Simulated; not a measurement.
**NaGeH (singlet): from Hartree-Fock to the top rungs at angle Na2–Ge1–H3 = 180.0°, cc-pVDZ**

Aim: climb from Hartree-Fock through coupled cluster and multireference methods for NaGeH (singlet) at one geometry and basis, and see what each rung misses.

The runs use an electronic-structure code, Gaussian basis; cc-pVDZ, core rule «outside noble gas», up to 19 orbitals frozen.

The runs, in order: UHF; CCSD(T) on RHF; CCSD(T) on UHF; BCCD(T) on RHF; CISD; CCSDT(Q) on RHF; CCSDT(Q) on UHF; CCSDTQ on RHF; CASSCF and MRCISD+Q, 2 electrons in 2 orbitals; CASSCF and NEVPT2, 2 electrons in 2 orbitals.

28 further runs of the same task are left out: 16 for a known fault of the program, 10 that didn't finish, 2 set aside as unsound or not needed. Runs told in other sessions of the task aren't counted.

## 1. The geometry

The geometry derives from a PBE0/def2-TZVP stationary point (not a proven minimum). One angle is set to the value named; bond lengths are kept. No spin-orbit coupling is included. The filled d shell of Ge may be among the frozen orbitals whatever the setting's name suggests.

3 atoms, charge 0, spin multiplicity 1.

Atoms are counted from 1 here; the program's logs count them from 0.

Bond lengths: Ge1–H3 1.609 Å.

In the tables R marks a restricted determinant and U an unrestricted one; 'pair' is the active space of 2 electrons in 2 orbitals; energies count from the table's Hartree-Fock row.

## 2. UHF

in.yaml reads:

```yaml
crystal:
  periodic: [false, false, false]
  atoms:
    - {symbol: Ge, position_ang: [0.000000, 0.000000, -0.427669]}
    - {symbol: Na, position_ang: [0.000000, 0.000000, 2.464361]}
    - {symbol: H, position_ang: [0.000000, 0.000000, -2.036692]}
basis:
  gaussian: {orbitals: cc-pVDZ}
magnetization: {spin_polarized: true, initial_magnetization: 0}
hamiltonian: {xc: hf}
output: {orbitals: {seedname: orbitals}}
```

On the command line:

```console
$ dft run in.yaml --threads 1 --pin off --events-out ev --progress --plain --max-ram 2393MiB
```

The log of the run:

```text
Functional definition: HF
  name "HF"
  cite "Fock, Z. Phys. 61, 126 (1930) doi:10.1007/BF01340294"
  parent pbe
  exchange = exact_x
  correlation = 0
538 factors; integrals over basis functions are off by at most 1.2e-3 eV
mean field evaluation 1: about -60890.1981 eV, gradient 4.7e0 eV
mean field evaluation 2: about -60890.2040 eV, gradient 4.8e0 eV
mean field evaluation 4: about -60890.5678 eV, gradient 4.8e-1 eV
mean field evaluation 8: about -60890.5752 eV, gradient 3.0e-3 eV
mean field evaluation 16: about -60890.5743 eV, gradient 4.0e-1 eV
mean field evaluation 32: about -60890.5778 eV, gradient 1.1e-2 eV
mean field evaluation 64: about -60890.6576 eV, gradient 3.5e0 eV
mean field evaluation 96: about -60891.0395 eV, gradient 1.1e0 eV
mean field evaluation 128: about -60890.5752 eV, gradient 3.0e-4 eV
mean field -60891.61054982 eV, -2237.7254138899 hartree, gradient 1.1e-5 eV, S^2 1.018638; 6 other end points of the search recorded, 0 dependent functions left out
reference -60891.61054982 eV, -2237.7254138899 hartree; 22, 22 occupied and 28, 28 virtual orbitals, 538 factors
Total energy: -60891.61054982 eV, -2237.7254138899 hartree
```

Run time: 2.5 s. Hardware: 1 thread of Arm Neoverse V1, shared host.

From the report: ⟨S²⟩ of the determinant 1.019 (pure singlet: 0.00). The determinant of HF (⟨S²⟩ 1.02) is far from a pure spin state, so its energy mixes those of several spin states; that is harmless only where they are near-degenerate.

The unrestricted solution breaks the spin symmetry, so the restricted determinant is unstable here.

## 3. CCSD(T) on RHF

in.yaml, as its differences from that of step 2:

```diff
@@ -8,4 +8,3 @@
   gaussian: {orbitals: cc-pVDZ}
-magnetization: {spin_polarized: true, initial_magnetization: 0}
-hamiltonian: {xc: hf}
-output: {orbitals: {seedname: orbitals}}
+magnetization: {spin_polarized: false}
+correlation: {method: ccsd_t, electrons: outside_noble_gas}
```

The command is unchanged.

The log of the run:

```text
Functional definition: HF
  name "HF"
  cite "Fock, Z. Phys. 61, 126 (1930) doi:10.1007/BF01340294"
  parent pbe
  exchange = exact_x
  correlation = 0
538 factors; integrals over basis functions are off by at most 1.2e-3 eV
mean field evaluation 1: about -60890.1981 eV, gradient 6.7e0 eV
mean field evaluation 2: about -60890.2040 eV, gradient 6.7e0 eV
mean field evaluation 4: about -60890.5678 eV, gradient 6.8e-1 eV
mean field evaluation 8: about -60890.5752 eV, gradient 2.4e-3 eV
mean field evaluation 16: about -60890.5652 eV, gradient 1.9e-1 eV
mean field evaluation 32: about -60890.5752 eV, gradient 7.5e-5 eV
mean field evaluation 64: about -60881.3741 eV, gradient 1.6e1 eV
mean field -60890.57518861 eV, -2237.6873650673 hartree, gradient 2.2e-6 eV, S^2 0.000000; 6 other end points of the search recorded, 0 dependent functions left out; unrestricted orbitals would lower it
mean field evaluation 96: about -60890.8157 eV, gradient 8.5e0 eV
unrestricted determinant -60891.61054982 eV, -2237.7254138899 hartree, S^2 1.0186
19 core orbitals not correlated: weight in the atoms' cores, before any rotation towards them, 1.000 or more for the frozen orbitals, at most 0.000 for the correlated occupied ones
reference -60890.57518861 eV, -2237.6873650673 hartree; 3, 3 occupied and 28, 28 virtual orbitals, 538 factors
second order -2.23752555 eV of doubles, -0.00000000 eV of singles
cycle   1  -2.66911420 eV  change   -4.3e-1 eV  update   6.6e-2
cycle   2  -2.85045443 eV  change   -1.8e-1 eV  update   3.3e-2
cycle   3  -2.87700057 eV  change   -2.7e-2 eV  update   2.0e-2
cycle   4  -2.88838772 eV  change   -1.1e-2 eV  update   1.6e-2
cycle   5  -2.89917322 eV  change   -1.1e-2 eV  update   1.2e-2
cycle   6  -2.91557527 eV  change   -1.6e-2 eV  update   8.6e-3
cycle   7  -2.92025170 eV  change   -4.7e-3 eV  update   3.4e-3
cycle   8  -2.92199065 eV  change   -1.7e-3 eV  update   1.3e-3
cycle   9  -2.92214305 eV  change   -1.5e-4 eV  update   6.0e-4
cycle  10  -2.92192610 eV  change    2.2e-4 eV  update   2.5e-4
cycle  11  -2.92195003 eV  change   -2.4e-5 eV  update   1.1e-4
cycle  12  -2.92193938 eV  change    1.1e-5 eV  update   5.9e-5
cycle  13  -2.92196032 eV  change   -2.1e-5 eV  update   2.8e-5
cycle  14  -2.92196298 eV  change   -2.7e-6 eV  update   1.2e-5
cycle  15  -2.92195864 eV  change    4.3e-6 eV  update   5.4e-6
perturbative correction -0.11983110 eV, -0.0044037116 hartree
Total energy: -60893.61697835 eV, -2237.7991487782 hartree
```

Run time: 1.8 s. Hardware: 1 thread of Arm Neoverse V1, shared host.

From the report: correlation -3.0418 eV; T1 0.013; largest double amplitude 0.17.

## 4. CCSD(T) on UHF

in.yaml, as its differences from that of step 3:

```diff
@@ -8,3 +8,3 @@
   gaussian: {orbitals: cc-pVDZ}
-magnetization: {spin_polarized: false}
+magnetization: {spin_polarized: true, initial_magnetization: 0}
 correlation: {method: ccsd_t, electrons: outside_noble_gas}
```

Same command.

The log of the run:

```text
Functional definition: HF
  name "HF"
  cite "Fock, Z. Phys. 61, 126 (1930) doi:10.1007/BF01340294"
  parent pbe
  exchange = exact_x
  correlation = 0
538 factors; integrals over basis functions are off by at most 1.2e-3 eV
mean field evaluation 1: about -60890.1981 eV, gradient 4.7e0 eV
mean field evaluation 2: about -60890.2040 eV, gradient 4.8e0 eV
mean field evaluation 4: about -60890.5678 eV, gradient 4.8e-1 eV
mean field evaluation 8: about -60890.5752 eV, gradient 3.0e-3 eV
mean field evaluation 16: about -60890.5742 eV, gradient 4.0e-1 eV
mean field evaluation 32: about -60890.6135 eV, gradient 5.3e-1 eV
mean field evaluation 64: about -60890.5114 eV, gradient 1.5e0 eV
mean field evaluation 96: about -60891.6101 eV, gradient 1.2e-1 eV
mean field evaluation 128: about -60890.8970 eV, gradient 7.6e0 eV
mean field evaluation 160: about -60890.9667 eV, gradient 5.6e-2 eV
mean field evaluation 192: about -60889.0607 eV, gradient 3.0e-1 eV
mean field evaluation 224: about -60889.0546 eV, gradient 4.9e-4 eV
mean field evaluation 256: about -60890.9669 eV, gradient 1.2e-3 eV
mean field evaluation 288: about -60890.5751 eV, gradient 1.5e-2 eV
mean field evaluation 320: about -60888.5322 eV, gradient 3.4e0 eV
mean field evaluation 352: about -60890.5737 eV, gradient 1.7e-1 eV
mean field evaluation 384: about -60888.6789 eV, gradient 1.0e-3 eV
mean field evaluation 416: about -60888.6789 eV, gradient 2.1e-3 eV
mean field evaluation 448: about -60888.7244 eV, gradient 1.0e-2 eV
mean field evaluation 480: about -60888.6789 eV, gradient 7.0e-3 eV
mean field evaluation 512: about -60888.6789 eV, gradient 1.5e-3 eV
mean field evaluation 544: about -60889.0547 eV, gradient 3.5e-2 eV
mean field evaluation 576: about -60890.8694 eV, gradient 2.0e0 eV
mean field evaluation 608: about -60889.3584 eV, gradient 1.5e0 eV
mean field evaluation 640: about -60888.6789 eV, gradient 2.4e-3 eV
mean field evaluation 672: about -60887.8745 eV, gradient 1.6e0 eV
mean field evaluation 704: about -60888.2154 eV, gradient 1.7e0 eV
mean field evaluation 736: about -60888.0569 eV, gradient 2.8e-3 eV
mean field evaluation 768: about -60887.8251 eV, gradient 2.9e-2 eV
mean field evaluation 800: about -60890.9669 eV, gradient 2.1e-2 eV
mean field evaluation 832: about -60891.6055 eV, gradient 2.6e-1 eV
mean field evaluation 864: about -60888.6786 eV, gradient 8.0e-2 eV
mean field evaluation 896: about -60889.0633 eV, gradient 3.9e-1 eV
mean field evaluation 928: about -60888.7835 eV, gradient 2.6e0 eV
mean field evaluation 960: about -60888.0569 eV, gradient 7.8e-3 eV
mean field evaluation 992: about -60888.7244 eV, gradient 3.9e-3 eV
mean field evaluation 1024: about -60891.6105 eV, gradient 8.1e-3 eV
mean field evaluation 1056: about -60890.5752 eV, gradient 6.7e-4 eV
mean field evaluation 1088: about -60890.7066 eV, gradient 2.5e0 eV
mean field evaluation 1120: about -60890.9546 eV, gradient 4.8e-1 eV
mean field evaluation 1152: about -60889.0546 eV, gradient 1.3e-3 eV
mean field evaluation 1184: about -60888.7244 eV, gradient 2.3e-2 eV
mean field evaluation 1216: about -60888.6383 eV, gradient 1.3e0 eV
mean field -60891.61054982 eV, -2237.7254138899 hartree, gradient 1.4e-6 eV, S^2 1.018638; 19 other end points of the search recorded, 0 dependent functions left out
determinant -60891.61054982 eV, -2237.7254138899 hartree, with singles and doubles -60894.17213209 eV, -2237.8195503021 hartree
determinant -60890.96688561 eV, -2237.7017596666 hartree, with singles and doubles -60893.30675712 eV, -2237.7877483583 hartree
determinant -60890.57518861 eV, -2237.6873650673 hartree, with singles and doubles -60893.47426722 eV, -2237.7939042411 hartree
determinant -60889.05461605 eV, -2237.6314850561 hartree, with singles and doubles -60891.50486051 eV, -2237.7215298793 hartree
determinant -60888.72437447 eV, -2237.6193489022 hartree, with singles and doubles -60891.32887768 eV, -2237.7150626295 hartree
determinant -60888.67886499 eV, -2237.6176764594 hartree, with singles and doubles -60891.07392796 eV, -2237.7056934001 hartree
determinant -60888.45962642 eV, -2237.6096195905 hartree, with singles and doubles -60890.54484136 eV, -2237.6862498263 hartree
19 core orbitals not correlated: weight in the atoms' cores, before any rotation towards them, 1.000 or more for the frozen orbitals, at most 0.000 for the correlated occupied ones
reference -60891.61054982 eV, -2237.7254138899 hartree; 3, 3 occupied and 28, 28 virtual orbitals, 538 factors
second order -1.92517514 eV of doubles, -0.00000000 eV of singles
cycle   1  -2.56390523 eV  change   -2.3e-3 eV  update   7.3e-3
cycle   2  -2.56610247 eV  change   -2.2e-3 eV  update   6.3e-3
cycle   3  -2.57366546 eV  change   -7.6e-3 eV  update   5.5e-3
cycle   4  -2.57899419 eV  change   -5.3e-3 eV  update   3.3e-3
cycle   5  -2.58500991 eV  change   -6.0e-3 eV  update   1.7e-3
cycle   6  -2.58716986 eV  change   -2.2e-3 eV  update   5.5e-4
cycle   7  -2.58732068 eV  change   -1.5e-4 eV  update   2.1e-4
cycle   8  -2.58723331 eV  change    8.7e-5 eV  update   1.1e-4
cycle   9  -2.58724238 eV  change   -9.1e-6 eV  update   4.6e-5
cycle  10  -2.58726278 eV  change   -2.0e-5 eV  update   2.2e-5
cycle  11  -2.58728146 eV  change   -1.9e-5 eV  update   9.3e-6
cycle  12  -2.58728362 eV  change   -2.2e-6 eV  update   2.8e-6
perturbative correction -0.13316777 eV, -0.0048938251 hartree
WARN: the results are in doubt because among natural orbitals full CI differs from the method by +0.545 eV
Total energy: -60894.33100120 eV, -2237.8253886343 hartree
In doubt: among natural orbitals full CI differs from the method by +0.545 eV
```

Wall time 15 s (1 thread of Arm Neoverse V1, shared host).

From the report: ⟨S²⟩ of the determinant 1.019 (pure singlet: 0.00); correlation -2.7205 eV; T1 0.014; largest double amplitude 0.21. The determinant of CCSD(T) (⟨S²⟩ 1.02) is far from a pure spin state, so its energy mixes those of several spin states; high orders of coupled cluster remove much of that, low ones don't. Mind the lines of doubt at the end of the log.

## 5. BCCD(T) on RHF

in.yaml, as its differences from that of step 4:

```diff
@@ -8,3 +8,3 @@
   gaussian: {orbitals: cc-pVDZ}
-magnetization: {spin_polarized: true, initial_magnetization: 0}
-correlation: {method: ccsd_t, electrons: outside_noble_gas}
+magnetization: {spin_polarized: false}
+correlation: {method: bccd_t, electrons: outside_noble_gas}
```

Same command.

The log of the run:

```text
Functional definition: HF
  name "HF"
  cite "Fock, Z. Phys. 61, 126 (1930) doi:10.1007/BF01340294"
  parent pbe
  exchange = exact_x
  correlation = 0
538 factors; integrals over basis functions are off by at most 1.2e-3 eV
mean field evaluation 1: about -60890.1981 eV, gradient 6.7e0 eV
mean field evaluation 2: about -60890.2040 eV, gradient 6.7e0 eV
mean field evaluation 4: about -60890.5678 eV, gradient 6.8e-1 eV
mean field evaluation 8: about -60890.5752 eV, gradient 2.4e-3 eV
mean field evaluation 16: about -60890.5652 eV, gradient 1.9e-1 eV
mean field evaluation 32: about -60890.5752 eV, gradient 7.5e-5 eV
mean field evaluation 64: about -60881.3741 eV, gradient 1.6e1 eV
mean field -60890.57518861 eV, -2237.6873650673 hartree, gradient 2.2e-6 eV, S^2 0.000000; 6 other end points of the search recorded, 0 dependent functions left out; unrestricted orbitals would lower it
mean field evaluation 96: about -60890.8157 eV, gradient 8.5e0 eV
unrestricted determinant -60891.61054982 eV, -2237.7254138899 hartree, S^2 1.0186
19 core orbitals not correlated: weight in the atoms' cores, before any rotation towards them, 1.000 or more for the frozen orbitals, at most 0.000 for the correlated occupied ones
reference -60890.57518861 eV, -2237.6873650673 hartree; 3, 3 occupied and 28, 28 virtual orbitals, 538 factors
second order -2.23752555 eV of doubles, -0.00000000 eV of singles
cycle   1  -2.67531186 eV  change   -4.4e-1 eV  update   6.6e-2
cycle   2  -2.85035631 eV  change   -1.8e-1 eV  update   3.3e-2
cycle   3  -2.87452096 eV  change   -2.4e-2 eV  update   2.0e-2
cycle   4  -2.88421000 eV  change   -9.7e-3 eV  update   1.6e-2
cycle   5  -2.89608632 eV  change   -1.2e-2 eV  update   1.2e-2
cycle   6  -2.91289546 eV  change   -1.7e-2 eV  update   8.4e-3
cycle   7  -2.91714220 eV  change   -4.2e-3 eV  update   3.2e-3
cycle   8  -2.91898042 eV  change   -1.8e-3 eV  update   1.2e-3
cycle   9  -2.91904750 eV  change   -6.7e-5 eV  update   5.7e-4
cycle  10  -2.91881458 eV  change    2.3e-4 eV  update   2.5e-4
cycle  11  -2.91883355 eV  change   -1.9e-5 eV  update   1.1e-4
cycle  12  -2.91882138 eV  change    1.2e-5 eV  update   5.0e-5
cycle  13  -2.91884058 eV  change   -1.9e-5 eV  update   2.4e-5
cycle  14  -2.91884329 eV  change   -2.7e-6 eV  update   1.1e-5
cycle  15  -2.91883884 eV  change    4.4e-6 eV  update   5.0e-6
perturbative correction -0.12234424 eV, -0.0044960678 hartree
Total energy: -60893.61637169 eV, -2237.7991264841 hartree
```

Run time: 1.9 s. Hardware: 1 thread of Arm Neoverse V1, shared host.

From the report: correlation -3.0412 eV; largest double amplitude 0.17.

## 6. CISD

in.yaml, as its differences from that of step 5:

```diff
@@ -8,3 +8,2 @@
   gaussian: {orbitals: cc-pVDZ}
-magnetization: {spin_polarized: false}
-correlation: {method: bccd_t, electrons: outside_noble_gas}
+correlation: {active_space: {ras: {orbitals: [3, 0, 28], electrons: 6, max_holes: 2, max_particles: 2}, fixed_orbitals: true}}
```

The command is unchanged.

The log of the run:

```text
Functional definition: HF
  name "HF"
  cite "Fock, Z. Phys. 61, 126 (1930) doi:10.1007/BF01340294"
  parent pbe
  exchange = exact_x
  correlation = 0
538 factors; integrals over basis functions are off by at most 1.2e-3 eV
mean field evaluation 1: about -60890.1981 eV, gradient 6.7e0 eV
mean field evaluation 2: about -60890.2040 eV, gradient 6.7e0 eV
mean field evaluation 4: about -60890.5678 eV, gradient 6.8e-1 eV
mean field evaluation 8: about -60890.5752 eV, gradient 2.4e-3 eV
mean field evaluation 16: about -60890.5765 eV, gradient 8.1e-2 eV
mean field evaluation 32: about -60890.3609 eV, gradient 2.4e0 eV
mean field -60890.57518861 eV, -2237.6873650673 hartree, gradient 2.2e-6 eV, S^2 0.000000; 6 other end points of the search recorded, 0 dependent functions left out
reference -60890.57518861 eV, -2237.6873650673 hartree; 22, 22 occupied and 28, 28 virtual orbitals, 538 factors
state -60893.32571931 eV, -2237.7884452059 hartree
Total energy: -60893.32571931 eV, -2237.7884452059 hartree
```

Wall time 1.5 s (1 thread of Arm Neoverse V1, shared host).

From the report: 2,689 determinants.

## 7. CCSDT(Q) on RHF

in.yaml, as its differences from that of step 6:

```diff
@@ -8,2 +8,3 @@
   gaussian: {orbitals: cc-pVDZ}
-correlation: {active_space: {ras: {orbitals: [3, 0, 28], electrons: 6, max_holes: 2, max_particles: 2}, fixed_orbitals: true}}
+magnetization: {spin_polarized: false}
+correlation: {method: ccsdt_q, electrons: outside_noble_gas}
```

Same command.

The log of the run:

```text
Functional definition: HF
  name "HF"
  cite "Fock, Z. Phys. 61, 126 (1930) doi:10.1007/BF01340294"
  parent pbe
  exchange = exact_x
  correlation = 0
944 factors; integrals over basis functions are off by at most 1.8e-7 eV
mean field evaluation 1: about -60890.1916 eV, gradient 6.7e0 eV
mean field evaluation 2: about -60890.2030 eV, gradient 6.7e0 eV
mean field evaluation 4: about -60890.5669 eV, gradient 6.8e-1 eV
mean field evaluation 8: about -60890.5753 eV, gradient 2.2e-3 eV
mean field evaluation 16: about -60890.5751 eV, gradient 7.8e-2 eV
mean field evaluation 32: about -60890.5760 eV, gradient 8.2e-2 eV
mean field evaluation 64: about -60890.5575 eV, gradient 1.1e-1 eV
mean field evaluation 96: about -60890.5753 eV, gradient 1.4e-3 eV
mean field -60890.57525814 eV, -2237.6873676223 hartree, gradient 5.7e-6 eV, S^2 0.000000; 6 other end points of the search recorded, 0 dependent functions left out; unrestricted orbitals would lower it
mean field evaluation 128: about -60891.6102 eV, gradient 1.1e-1 eV
unrestricted determinant -60891.61062374 eV, -2237.7254166064 hartree, S^2 1.0186
19 core orbitals not correlated: weight in the atoms' cores, before any rotation towards them, 1.000 or more for the frozen orbitals, at most 0.000 for the correlated occupied ones
reference -60890.57525814 eV, -2237.6873676223 hartree; 3, 3 occupied and 28, 28 virtual orbitals, 944 factors
second order -2.23754895 eV of doubles, -0.00000000 eV of singles
cycle   1  -2.66911887 eV  change   -4.3e-1 eV  update   7.2e-2
cycle   2  -2.91101550 eV  change   -2.4e-1 eV  update   3.9e-2
cycle   3  -2.96626880 eV  change   -5.5e-2 eV  update   2.7e-2
cycle   4  -2.97776229 eV  change   -1.1e-2 eV  update   2.1e-2
cycle   5  -2.98677607 eV  change   -9.0e-3 eV  update   1.9e-2
cycle   6  -3.00308456 eV  change   -1.6e-2 eV  update   1.8e-2
cycle   7  -3.04091956 eV  change   -3.8e-2 eV  update   1.8e-2
cycle   8  -3.11913242 eV  change   -7.8e-2 eV  update   1.6e-2
cycle   9  -3.17323443 eV  change   -5.4e-2 eV  update   1.1e-2
cycle  10  -3.15759646 eV  change    1.6e-2 eV  update   5.3e-3
cycle  11  -3.17227103 eV  change   -1.5e-2 eV  update   3.8e-3
cycle  12  -3.17494069 eV  change   -2.7e-3 eV  update   2.0e-3
cycle  13  -3.16909857 eV  change    5.8e-3 eV  update   1.2e-3
cycle  14  -3.17394873 eV  change   -4.9e-3 eV  update   1.0e-3
cycle  15  -3.17472017 eV  change   -7.7e-4 eV  update   2.4e-4
cycle  16  -3.17370137 eV  change    1.0e-3 eV  update   1.5e-4
cycle  17  -3.17414403 eV  change   -4.4e-4 eV  update   9.5e-5
cycle  18  -3.17413244 eV  change    1.2e-5 eV  update   3.1e-5
cycle  19  -3.17412193 eV  change    1.1e-5 eV  update   1.4e-5
cycle  20  -3.17411517 eV  change    6.8e-6 eV  update   6.8e-6
cycle  21  -3.17411517 eV  change    8.3e-9 eV  update   3.7e-6
cycle  22  -3.17411790 eV  change   -2.7e-6 eV  update   1.9e-6
cycle  23  -3.17411851 eV  change   -6.1e-7 eV  update   9.8e-7
cycle  24  -3.17411795 eV  change    5.6e-7 eV  update   4.3e-7
perturbative correction -0.02574014 eV, -0.0009459328 hartree
Total energy: -60893.77511623 eV, -2237.8049602384 hartree
```

Run time: 3.9 s. Hardware: 1 thread of Arm Neoverse V1, shared host.

From the report: correlation -3.1999 eV; T1 0.014; largest double amplitude 0.48.

(Continued in part 2 of 2.)
